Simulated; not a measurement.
# ScB2: response to strain

Aim: deform ScB2 (equal xy, yz and zx engineering shear strains of -1 %) and compute stress, forces and field gradients with LAPW, PAW and all-electron datasets made for the crystal.

Method: DFT PBEsol, scalar-relativistic.

## Step 1: The structure to begin with

Symmetry: P6/mmm, No. 191, hexagonal system. The conventional cell has a = 3.150 Å, b = 3.150 Å, c = 3.520 Å, α = 90.00°, β = 90.00°, γ = 120.00°. Sc (site symmetry 6/mmm) is surrounded by 12 B at 2.53 Å. B (site symmetry -6m2) is surrounded by 3 B at 1.82 Å and 6 Sc at 2.53 Å.

Coordinates:

```xyz
3
Lattice="3.1500 0.0000 0.0000 -1.5750 2.7280 0.0000 0.0000 0.0000 3.5200" Properties=species:S:1:pos:R:3 pbc="T T T"
Sc    0.0000    0.0000    0.0000
B     0.0000    1.8187    1.7600
B     1.5750    0.9093    1.7600
```

Atoms are numbered in the order of the input: Sc1, B2, B3.

## Step 2: After the deformation

Space group P6/mmm before, P-1 after.

## Step 3: Full-potential LAPW

Input file input.yaml:

```yaml
crystal:
  lattice:
    - [3.1499999905, -0.01575, -0.01575]
    - [-1.5886398954, 2.7358550137, -0.0057649001]
    - [-0.0176, -0.0176, 3.52]
  atoms:
    - { symbol: Sc, position: [0.0, 0.0, 0.0] }
    - { symbol: B, position: [0.3333333333, 0.6666666667, 0.5] }
    - { symbol: B, position: [0.6666666667, 0.3333333333, 0.5] }
kpoints:
  mp_grid: { grid: [12, 12, 9] }
  band_path:
    path:
      - [0.0, 0.0, 0.0]
      - [0.0, 0.0, 0.5]
      - [-0.5, 0.5, 0.0]
      - [0.0, 0.0, 0.0]
      - [0.0, -0.5, 0.0]
      - [-0.5, 0.0, 0.5]
      - [0.0, 0.0, 0.0]
      - [-0.5, 0.0, 0.0]
      - [0.0, -0.5, 0.5]
    npoints: 5
scf:
  occupations: { method: fermi_dirac, width: 0.03 }
hamiltonian:
  xc: pbesol
  pseudopotentials: { kind: all_electron, lapw: { basis_error: 0.001 } }
output:
  forces: true
  stress: true
  eigenvalues: true
```

Launch:

```sh
> dft run input.yaml --threads 1 --pin off --max-ram 4096MiB --backend cpu --events-out ev --progress --plain --runs-dir out
```

The program printed (excerpt; [...] marks lines left out):

```text
LAPW: plane waves up to 8.681 Å⁻¹, error target 1.0e-3 eV per atom; small_component_spin mean_spin; B in spheres of 0.905 Å, 5 of its electrons in bands, Dirac shells []; Sc in spheres of 1.269 Å, 17 of its electrons in bands, Dirac shells []
[...]
Pseudopotentials: kind: all_electron
Pseudopotential: Sc, LAPW, valence charge 17, Koelling and Harmon's equation, gaussian nucleus
Pseudopotential: B, LAPW, valence charge 5, Koelling and Harmon's equation, gaussian nucleus
Functional definition: PBEsol
[...]
Crystal: 3 atoms, lattice volume = 30.246 Å³
Basis set: ecut = 287.1420633442296 eV, 339 PW (Γ), exchange–correlation at level 2
Bands: 18, of which v1, the nominal top of the filled ones, is band 14 counted from 1 (13 counted from 0)
Symmetry: 2 space group operations
Space group: P-1 (ITA 2), of the structure as read, at distance tolerance 3.1e-5 Å
k-points: 650 of 1296
[...]
SCF iter   1: F=—  HF=-22120.944297 eV  |F-HF|=—  |Δ(HF+E_count)|=         —  Δρ=7.49e-2  dr2=3.37e0  ethr=1.25e-2  ⟨swp⟩=2.0  Hψ=76280  notcnv=0
[...]
the basis was enlarged: its passes take 55.1 KiB over the memory plan, 1 of 1 planned eigensolver slots
[...]
SCF iter   7: F=-22119.693337 eV  HF=-22119.693337 eV  |F-HF|=4.50e-8  |Δ(HF+E_count)|=   5.10e-6  Δρ=1.52e-5  dr2=9.43e-8  ethr=1.26e-8  ⟨swp⟩=3.0  Hψ=34053  notcnv=0
[...]
NSCF: frozen V_eff on 41 k-points
SCF converged after 7 iterations
Free energy (F): -22119.693337 eV
[...]
E sigma→0 (E₀):  -22119.692354 eV
Entropy (-TS):   -0.001967 eV (-0.656 meV/atom)
Fermi energy:    12.344811 eV
[...]
--- Forces (eV/Å), atoms counted from 1 ---
  atom   1  Sc     0.00000000     0.00000000     0.00000000
  atom   2  B     -0.01417228     0.00108656    -0.00136474
  atom   3  B      0.01417228    -0.00108656     0.00136474
[...]
--- Stress (GPa, compression-positive) ---
       -4.858818       2.273162       1.857212
        2.273162      -4.867714       1.856284
        1.857212       1.856284      -4.682943
  P = ⅓ Tr σ = -4.8032 GPa (-48.032 kbar)
--- Band table (eV; the first three rows and the last of 650) ---
  k-point 0: bands = ["-368.4659", "-368.4386", "-368.4372", "-158.8041", "-158.7935", "-35.6934", "-14.5152", "-14.2069", "-14.1991", "0.7833", "10.7948", "11.4223", "11.5086", "11.8965", "16.4148", "16.4351", "17.1886", "17.2330"]
[...]
```

It took 28 s on 1 thread of AMD EPYC 9R45 (Zen 5), shared host; peak memory 1.3 GiB.

In short: pressure -4.80 GPa; no gap; largest force 0.014 eV/Å.

## Step 4: PAW with frozen cores

Input file input.yaml:

```yaml
crystal:
  lattice:
    - [3.1499999905, -0.01575, -0.01575]
    - [-1.5886398954, 2.7358550137, -0.0057649001]
    - [-0.0176, -0.0176, 3.52]
  atoms:
    - { symbol: Sc, position: [0.0, 0.0, 0.0] }
    - { symbol: B, position: [0.3333333333, 0.6666666667, 0.5] }
    - { symbol: B, position: [0.6666666667, 0.3333333333, 0.5] }
kpoints:
  mp_grid: { grid: [12, 12, 9] }
scf:
  occupations: { method: fermi_dirac, width: 0.03 }
hamiltonian:
  xc: pbesol
  pseudopotentials: { kind: paw }
output:
  forces: true
  stress: true
  eigenvalues: true
  efg: { contact_densities: true }
```

Launch:

```sh
> dft run input.yaml --threads 1 --pin off --max-ram 4096MiB --backend cpu --events-out ev --progress --plain --runs-dir out
```

The program printed (excerpt; [...] marks lines left out):

```text
[...]
Pseudopotentials: kind: paw
Pseudopotential: Sc, paw, valence charge 11, recommended cutoff 420 eV (normal)
Pseudopotential: B, paw, valence charge 3, recommended cutoff 420 eV (normal)
[... 1 set-up line as earlier in the session ...]
[...]
Crystal: 3 atoms, lattice volume = 30.246 Å³
Basis set: ecut = 420 eV, 563 PW (Γ), exchange–correlation on 48×48×48 points (8 copies of the dense FFT grid, shifted against one another)
Bands: 13, of which v1, the nominal top of the filled ones, is band 9 counted from 1 (8 counted from 0)
[... 2 set-up lines as earlier in the session ...]
k-points: 650 of 1296
[...]
SCF iter   1: F=—  HF=-2419.378052 eV  |F-HF|=—  |Δ(HF+E_count)|=         —  Δρ=3.84e-3  dr2=3.83e-3  ethr=1.77e-3  ⟨swp⟩=4.2  Hψ=39389  notcnv=0
[...]
--- Stress (GPa, compression-positive) ---
       -4.826804       2.273140       1.856174
        2.273140      -4.835742       1.855268
        1.856174       1.855268      -4.720947
  P = ⅓ Tr σ = -4.7945 GPa (-47.945 kbar)
--- PAW observables at the nuclei: V_zz in 10²¹ V/m², potentials from the cell's mean, atoms counted from 1 ---
  atom   1  Sc V_zz =    +1.482340   η = 0.2937   by run symmetry: allowed
            electrostatic potential = -2372.458344 V   contact ρ = 48425.727671 e/Å³
  atom   2  B  V_zz =    +0.543198   η = 0.1557   by run symmetry: allowed
            electrostatic potential = -328.840847 V   contact ρ = 481.569772 e/Å³
  atom   3  B  V_zz =    +0.543198   η = 0.1557   by run symmetry: allowed
            electrostatic potential = -328.840847 V   contact ρ = 481.569772 e/Å³
--- Band table (eV; the first three rows and the last of 650) ---
  k-point 0: bands = ["-36.0924", "-14.9188", "-14.6086", "-14.6008", "0.3792", "10.3910", "11.0205", "11.1068", "11.4940", "16.0128", "16.0330", "16.7871", "16.8316"]
[...]
```

It took 4.7 s on 1 thread of AMD EPYC 9R45 (Zen 5), shared host; peak memory 0.6 GiB.

In short: pressure -4.79 GPa; no gap; largest force 0.014 eV/Å; Vzz Sc1 1.48 (η = 0.29), B2 0.54 (η = 0.16) (10²¹ V/m²).

## Step 5: All-electron PAW on datasets made for the crystal

Edit input.yaml of step 4 so:

```diff
@@ -15,3 +15,3 @@
   xc: pbesol
-  pseudopotentials: { kind: paw }
+  pseudopotentials: { kind: all_electron, datasets: crystal }
 output:
```

Launch:

```sh
> dft run input.yaml --threads 1 --pin off --max-ram 4096MiB --backend cpu --events-out ev --progress --plain --runs-dir out
```

The program printed (excerpt; [...] marks lines left out):

```text
[...]
[... 1 set-up line as earlier in the session ...]
Pseudopotential: Sc, paw, valence charge 11, recommended cutoff 320 eV (normal), Koelling and Harmon's equation, gaussian nucleus
Pseudopotential: B, paw, valence charge 3, recommended cutoff 320 eV (normal), Koelling and Harmon's equation, gaussian nucleus
[... 1 set-up line as earlier in the session ...]
[...]
Crystal: 3 atoms, lattice volume = 30.246 Å³
Basis set: ecut = 320 eV, 389 PW (Γ), exchange–correlation on 40×40×48 points (8 copies of the dense FFT grid, shifted against one another)
Bands: 13, of which v1, the nominal top of the filled ones, is band 9 counted from 1 (8 counted from 0)
[... 2 set-up lines as earlier in the session ...]
k-points: 650 of 1296
[...]
  atom   3  B      0.01410555    -0.00108915     0.00136416
[...]
--- Stress (GPa, compression-positive) ---
       -4.856698       2.273288       1.857260
        2.273288      -4.865648       1.856403
        1.857260       1.856403      -4.682258
  P = ⅓ Tr σ = -4.8015 GPa (-48.015 kbar)
--- PAW observables at the nuclei: V_zz in 10²¹ V/m², potentials from the cell's mean, atoms counted from 1 ---
  atom   1  Sc V_zz =    +1.488455   η = 0.3052   by run symmetry: allowed
            electrostatic potential = -2371.023955 V   contact ρ = 48471.072643 e/Å³
  atom   2  B  V_zz =    +0.568210   η = 0.1483   by run symmetry: allowed
            electrostatic potential = -328.124261 V   contact ρ = 481.593792 e/Å³
  atom   3  B  V_zz =    +0.568210   η = 0.1483   by run symmetry: allowed
            electrostatic potential = -328.124261 V   contact ρ = 481.593792 e/Å³
--- Band table (eV; the first three rows and the last of 650) ---
  k-point 0: bands = ["-35.6936", "-14.5151", "-14.2072", "-14.1995", "0.7834", "10.7948", "11.4223", "11.5086", "11.8965", "16.4146", "16.4348"]
[...]
```

Wall time 22 s (1 thread of AMD EPYC 9R45 (Zen 5), shared host); peak memory 1.1 GiB.

In short: pressure -4.80 GPa; no gap; largest force 0.014 eV/Å; Vzz Sc1 1.49 (η = 0.31), B2 0.57 (η = 0.15) (10²¹ V/m²).

## Step 6: Side by side

Stress (GPa, compression positive):

| method | xx | yy | zz | yz | xz | xy |
| --- | --- | --- | --- | --- | --- | --- |
| LAPW | -4.86 | -4.87 | -4.68 | 1.86 | 1.86 | 2.27 |
| PAW | -4.83 | -4.84 | -4.72 | 1.86 | 1.86 | 2.27 |
| crystal datasets | -4.86 | -4.87 | -4.68 | 1.86 | 1.86 | 2.27 |

Forces (eV/Å):

| atom | LAPW x | LAPW y | LAPW z | PAW x | PAW y | PAW z | crystal datasets x | crystal datasets y | crystal datasets z |
| --- | --- | --- | --- | --- | --- | --- | --- | --- | --- |
| Sc1 | 0.000 | 0.000 | 0.000 | 0.000 | 0.000 | 0.000 | 0.000 | 0.000 | 0.000 |
| B2 | -0.014 | 0.001 | -0.001 | -0.014 | 0.001 | -0.001 | -0.014 | 0.001 | -0.001 |
| B3 | 0.014 | -0.001 | 0.001 | 0.014 | -0.001 | 0.001 | 0.014 | -0.001 | 0.001 |

| method | pressure (GPa) | largest force (eV/Å) | Vzz Sc1 (10²¹ V/m²) | Vzz B2 (10²¹ V/m²) | SCF cycles, by the record's count |
| --- | --- | --- | --- | --- | --- |
| LAPW | -4.80 | 0.014 | – | – | 7 |
| PAW | -4.79 | 0.014 | 1.48 | 0.54 | 6 |
| crystal datasets | -4.80 | 0.014 | 1.49 | 0.57 | 10 |

## Step 7: Results

| quantity | value |
| --- | --- |
| pressure | LAPW -4.80, PAW -4.79, crystal datasets -4.80 GPa |
| largest shear or deviatoric stress (LAPW) | 2.27 GPa |

What this shows: The largest part of the stress beyond the pressure is 2.27 GPa in size, in the xy component; the atoms are carried along and not relaxed. No run of the undeformed cell stands beside it, so pressure and stress hold what the given cell had before the change, as far as its symmetry allows. PAW: stress within 0.04 GPa of LAPW. Crystal datasets: stress within 0.01 GPa of LAPW.
